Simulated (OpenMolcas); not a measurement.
# Tc³⁺ among point charges: CASSCF and CASPT2 levels and susceptibility, part 2 of 2

Aim: the splitting of the states of Tc³⁺ in the field of 6 point charges, its lowest levels with spin-orbit coupling and its magnetic susceptibility.

OpenMolcas 26.06; ANO-RCC-VTZP, DKH2, active space 4 electrons in 5 orbitals (4d), orbitals: per spin and parity. Surroundings: 6 point charges of -1.5 e arranged as an octahedron (Oh), 2.13 Å from the ion. Earlier steps stand in the parts before.

## Step 7: CASPT2: IPEA 0.25, imaginary shift 0.1 (closed shells correlated: 4s 4p)

Contents of a.inp:

```
>>> COPY JOB001 $Project.JobIph
&CASPT2
Multistate=5 1 2 3 4 5
NoMult
Frozen=8 6
IPEA=0.25
Imaginary=0.1
MaxIter=60
WThr=0.0 0.3 0.05
PrWF=0.5
NoMix
>>> COPY JOB002 $Project.JobIph
&CASPT2
Multistate=45 1 2 3 4 5 6 7 8 9 10 11 12 13 14 15 16 17 18 19 20 21 22
23 24 25 26 27 28 29 30 31 32 33 34 35 36 37 38 39 40 41 42 43 44 45
NoMult
Frozen=8 6
IPEA=0.25
Imaginary=0.1
MaxIter=60
WThr=0.0 0.3 0.05
PrWF=0.5
NoMix
>>> COPY JOB003 $Project.JobIph
&CASPT2
Multistate=50 1 2 3 4 5 6 7 8 9 10 11 12 13 14 15 16 17 18 19 20 21 22
23 24 25 26 27 28 29 30 31 32 33 34 35 36 37 38 39 40 41 42 43 44 45 46
47 48 49 50
NoMult
Frozen=8 6
IPEA=0.25
Imaginary=0.1
MaxIter=60
WThr=0.0 0.3 0.05
PrWF=0.5
NoMix
```

Output:

```text
Orbital specifications:
      -----------------------

      Symmetry species                           1   2
                                                ag  au
      Frozen orbitals                            8   6
      Inactive orbitals                          1   3
      Active orbitals                            5   0
      Secondary orbitals                        22  23
      Deleted orbitals                           0   0
      Number of basis functions                 36  32
Type of calculation                        SS-CASPT2
      Fock operator                              state-specific
      IPEA shift                                 0.25
      Real shift                                 0.00
      Imaginary shift                            0.10
      The input orbitals will be transformed to quasi-canonical
Reference energy:       -4287.4241840700
      E2 (Non-variational):      -0.3283213082
      Shift correction:          -0.0001273926
      E2 (Variational):          -0.3284487007
      Total energy:           -4287.7526327708
      Residual norm:              0.0000003745
      Reference weight:           0.94422
      Contributions to the CASPT2 correlation energy
      Active & Virtual Only:         -0.0391166411
      One Inactive Excited:          -0.1604357679
      Two Inactive Excited:          -0.1287688992
Reference energy:       -4287.4241840700
      E2 (Non-variational):      -0.3283600409
      Shift correction:          -0.0001274440
      E2 (Variational):          -0.3284874849
      Total energy:           -4287.7526715549
      Residual norm:              0.0000003648
      Reference weight:           0.94420
      Contributions to the CASPT2 correlation energy
      Active & Virtual Only:         -0.0391164365
      One Inactive Excited:          -0.1604760864
      Two Inactive Excited:          -0.1287675180
::    CASPT2 Root  1     Total energy:  -4287.75263277
::    CASPT2 Root  2     Total energy:  -4287.75267155
::    CASPT2 Root  3     Total energy:  -4287.72417059
::    CASPT2 Root  4     Total energy:  -4287.72527831
::    CASPT2 Root  5     Total energy:  -4287.72527272
Orbital specifications:
      -----------------------

      Symmetry species                           1   2
                                                ag  au
      Frozen orbitals                            8   6
      Inactive orbitals                          1   3
      Active orbitals                            5   0
      Secondary orbitals                        22  23
      Deleted orbitals                           0   0
      Number of basis functions                 36  32
Type of calculation                        SS-CASPT2
      Fock operator                              state-specific
      IPEA shift                                 0.25
      Real shift                                 0.00
      Imaginary shift                            0.10
      The input orbitals will be transformed to quasi-canonical
Reference energy:       -4287.3633730699
      E2 (Non-variational):      -0.3348834170
      Shift correction:          -0.0001505419
      E2 (Variational):          -0.3350339589
      Total energy:           -4287.6984070288
      Residual norm:              0.0000000774
      Reference weight:           0.94203
      Contributions to the CASPT2 correlation energy
      Active & Virtual Only:         -0.0454305652
      One Inactive Excited:          -0.1598421188
      Two Inactive Excited:          -0.1296107330
Reference energy:       -4287.3633730699
      E2 (Non-variational):      -0.3347759628
      Shift correction:          -0.0001516044
      E2 (Variational):          -0.3349275672
      Total energy:           -4287.6983006371
      Residual norm:              0.0000000822
      Reference weight:           0.94204
      Contributions to the CASPT2 correlation energy
      Active & Virtual Only:         -0.0454265852
      One Inactive Excited:          -0.1597462679
      Two Inactive Excited:          -0.1296031097
::    CASPT2 Root  1     Total energy:  -4287.69840703
::    CASPT2 Root  2     Total energy:  -4287.69830064
::    CASPT2 Root  3     Total energy:  -4287.69830063
::    CASPT2 Root  4     Total energy:  -4287.68095316
::    CASPT2 Root  5     Total energy:  -4287.68068547
::    CASPT2 Root  6     Total energy:  -4287.67940208
::    CASPT2 Root  7     Total energy:  -4287.67948668
::    CASPT2 Root  8     Total energy:  -4287.68076212
::    CASPT2 Root  9     Total energy:  -4287.67782489
::    CASPT2 Root 10     Total energy:  -4287.67765834
::    CASPT2 Root 11     Total energy:  -4287.67770599
::    CASPT2 Root 12     Total energy:  -4287.67261968
::    CASPT2 Root 13     Total energy:  -4287.67016131
::    CASPT2 Root 14     Total energy:  -4287.65398566
::    CASPT2 Root 15     Total energy:  -4287.65402314
::    CASPT2 Root 16     Total energy:  -4287.65383613
::    CASPT2 Root 17     Total energy:  -4287.65878102
::    CASPT2 Root 18     Total energy:  -4287.65863844
::    CASPT2 Root 19     Total energy:  -4287.64923316
::    CASPT2 Root 20     Total energy:  -4287.64921471
::    CASPT2 Root 21     Total energy:  -4287.64983084
::    CASPT2 Root 22     Total energy:  -4287.64510311
::    CASPT2 Root 23     Total energy:  -4287.64753800
::    CASPT2 Root 24     Total energy:  -4287.64753339
::    CASPT2 Root 25     Total energy:  -4287.63301149
::    CASPT2 Root 26     Total energy:  -4287.63303488
::    CASPT2 Root 27     Total energy:  -4287.63288045
::    CASPT2 Root 28     Total energy:  -4287.62563534
::    CASPT2 Root 29     Total energy:  -4287.62600092
::    CASPT2 Root 30     Total energy:  -4287.62546759
Orbital specifications:
      -----------------------

      Symmetry species                           1   2
                                                ag  au
      Frozen orbitals                            8   6
      Inactive orbitals                          1   3
      Active orbitals                            5   0
      Secondary orbitals                        22  23
      Deleted orbitals                           0   0
      Number of basis functions                 36  32
Type of calculation                        SS-CASPT2
      Fock operator                              state-specific
      IPEA shift                                 0.25
      Real shift                                 0.00
      Imaginary shift                            0.10
      The input orbitals will be transformed to quasi-canonical
Reference energy:       -4287.3228650806
      E2 (Non-variational):      -0.3400781942
      Shift correction:          -0.0001524024
      E2 (Variational):          -0.3402305966
      Total energy:           -4287.6630956772
      Residual norm:              0.0000000476
      Reference weight:           0.94059
      Contributions to the CASPT2 correlation energy
      Active & Virtual Only:         -0.0473602067
      One Inactive Excited:          -0.1630718602
      Two Inactive Excited:          -0.1296461273
Reference energy:       -4287.3228650806
      E2 (Non-variational):      -0.3404876323
      Shift correction:          -0.0001546053
      E2 (Variational):          -0.3406422375
      Total energy:           -4287.6635073181
      Residual norm:              0.0000000639
      Reference weight:           0.94040
      Contributions to the CASPT2 correlation energy
      Active & Virtual Only:         -0.0475957597
      One Inactive Excited:          -0.1631865960
      Two Inactive Excited:          -0.1297052766
::    CASPT2 Root  1     Total energy:  -4287.66309568
::    CASPT2 Root  2     Total energy:  -4287.66350732
::    CASPT2 Root  3     Total energy:  -4287.66340565
::    CASPT2 Root  4     Total energy:  -4287.66208416
::    CASPT2 Root  5     Total energy:  -4287.66235810
::    CASPT2 Root  6     Total energy:  -4287.64987628
::    CASPT2 Root  7     Total energy:  -4287.64598798
::    CASPT2 Root  8     Total energy:  -4287.64623795
::    CASPT2 Root  9     Total energy:  -4287.64576229
::    CASPT2 Root 10     Total energy:  -4287.64576755
::    CASPT2 Root 11     Total energy:  -4287.63993382
::    CASPT2 Root 12     Total energy:  -4287.64006693
::    CASPT2 Root 13     Total energy:  -4287.64117905
::    CASPT2 Root 14     Total energy:  -4287.63092915
::    CASPT2 Root 15     Total energy:  -4287.63183455
::    CASPT2 Root 16     Total energy:  -4287.61755431
::    CASPT2 Root 17     Total energy:  -4287.61740045
::    CASPT2 Root 18     Total energy:  -4287.61754442
::    CASPT2 Root 19     Total energy:  -4287.61470654
::    CASPT2 Root 20     Total energy:  -4287.61432621
::    CASPT2 Root 21     Total energy:  -4287.61192970
::    CASPT2 Root 22     Total energy:  -4287.59797119
::    CASPT2 Root 23     Total energy:  -4287.59776400
::    CASPT2 Root 24     Total energy:  -4287.59725723
::    CASPT2 Root 25     Total energy:  -4287.59749587
::    CASPT2 Root 26     Total energy:  -4287.59749575
::    CASPT2 Root 27     Total energy:  -4287.59834845
::    CASPT2 Root 28     Total energy:  -4287.58294014
::    CASPT2 Root 29     Total energy:  -4287.58828417
::    CASPT2 Root 30     Total energy:  -4287.58836612
```

This run took 24 s in all on 1 thread, shared host.

SS-CASPT2: lowest energy less the reference's lowest, -0.3285 hartree; reference weights 0.924 to 0.945.

States without spin-orbit coupling:

| state | degeneracy | E (cm-1) | free-ion L (%) |
| --- | --- | --- | --- |
| 5E | 2 | 0 | D (100) |
| 5T2 | 3 | 6089 | D (100) |
| 3T1 | 3 | 11921 | H (54) |
| 3E | 2 | 15765 | H (94) |
| 3T1 | 3 | 15971 | H (43) |
| 3T2 | 3 | 16444 | F (47) |
| 3A2 | 1 | 17565 | F (100) |
| 3A1 | 1 | 18105 | G (100) |
| 1T2 | 3 | 19603 | G (48) |
| 1E | 2 | 19847 | I (80) |
| 3E | 2 | 20618 | G (79) |
| 3T1 | 3 | 21663 | H (70) |
| 1A1 | 1 | 22557 | G (42) |
| 3T2 | 3 | 22655 | H (47) |
| 3T1 | 3 | 23248 | G (48) |
| 1A2 | 1 | 23410 | I (98) |
| 1T2 | 3 | 23424 | I (59) |
| 1T1 | 3 | 24638 | I (52) |
| 3E | 2 | 26009 | D (81) |
| 3T2 | 3 | 26266 | G (74) |
| 1E | 2 | 26616 | G (60) |
| 3T2 | 3 | 26838 | D (91) |
| 3T1 | 3 | 27862 | F (38) |
| 1T2 | 3 | 29663 | I (88) |

With spin-orbit coupling:

```tsv
E (cm-1)	Degeneracy	Label	2S+1
0	1	A1	5
150	3	T1	5
290	2	E	5
370	3	T2	5
460	1	A2	5
6050	3	T2	5
6090	3	T1	5
6150	1	A1	5
6740	3	T1	5
6770	2	E	5
7130	3	T2	5
11400	1	A1	3
12060	3	T1	3
12310	3	T2	3
12420	2	E	3
15530	1	A1	3
15890	3	T1	3
15930	3	T2	3
16060	3	T1	3
16250	2	E	3
16760	3	T2	3
16820	3	T1	3
17230	2	E	3
17310	3	T2	3
```

Powder χT (cm³ K/mol): 0.04 at 2 K, 0.10 at 5 K, 0.19 at 10 K, 0.39 at 20 K, 0.95 at 50 K, 1.60 at 100 K, 1.94 at 150 K, 2.13 at 200 K, 2.24 at 250 K, 2.32 at 300 K.

A ligand-field fit to the states below 45000 cm-1 gives 10Dq = 6149 cm-1, B = 671 cm-1 and C = 3050 cm-1 (C/B = 4.55), with a deviation of 452 cm-1.

## Step 8: The methods side by side

A. CASSCF
B. SS-CASPT2, IPEA 0.25, imaginary shift 0.1 (closed shells correlated: 4s 4p)

| method | ground state | first state of that spin (cm-1) | first gap with spin-orbit (cm-1) | χT at 300 K |
| --- | --- | --- | --- | --- |
| A | 5E | 5T2 6239 | 133.5 | 2.36 |
| B | 5E | 5T2 6089 | 149.1 | 2.32 |

## Step 9: Outcome

The summary covers parts 1 to 2.

```
                                            quantity                                                                        value
                                              method  SS-CASPT2, IPEA 0.25, imaginary shift 0.1 (closed shells correlated: 4s 4p)
                              spin-free ground state                                               5E, 2-fold in its orbital part
first state of the same spin within the active space                                                             5T2 at 6090 cm⁻¹
                                        lowest level                                                                    1-fold A1
                                          next level                                                                   149.1 cm⁻¹
                                         χT at 300 K                                                               2.32 cm³ K/mol
                           effective moment at 300 K                                                                      4.31 μB
```

Cost by method:

| method | time of its own steps | time with the reference |
| --- | --- | --- |
| A. CASSCF | 35 s | 35 s |
| B. SS-CASPT2, IPEA 0.25, imaginary shift 0.1, +4s 4p | 24 s | 60 s |

Times are of one thread on a shared host.

**Reading.** The spin-free ground state (5E) comes to 100 % from free-ion D terms and keeps the highest spin of the shell. χT at 300 K is 2.32, against 3.01 cm³ K/mol for the spin alone, so spin-orbit coupling lowers it. An active space of the d shell alone favours high spin; real ions in strong fields can be low spin. A ligand-field fit to the states below 45000 cm-1 gives 10Dq = 6149 cm-1, B = 671 cm-1 and C = 3050 cm-1 (C/B = 4.55), with a deviation of 452 cm-1. CASPT2 does not keep the components of a term degenerate, and the means are used. An orbital doublet at a regular site is open to a Jahn-Teller distortion, which this geometry leaves out. The field of point charges can differ much from that of real complexes. With metal d orbitals alone active, the gaps between spin states are rough; where two lie within a few thousand cm-1, their order is open. This is an electrostatic model: the charges have no orbitals.
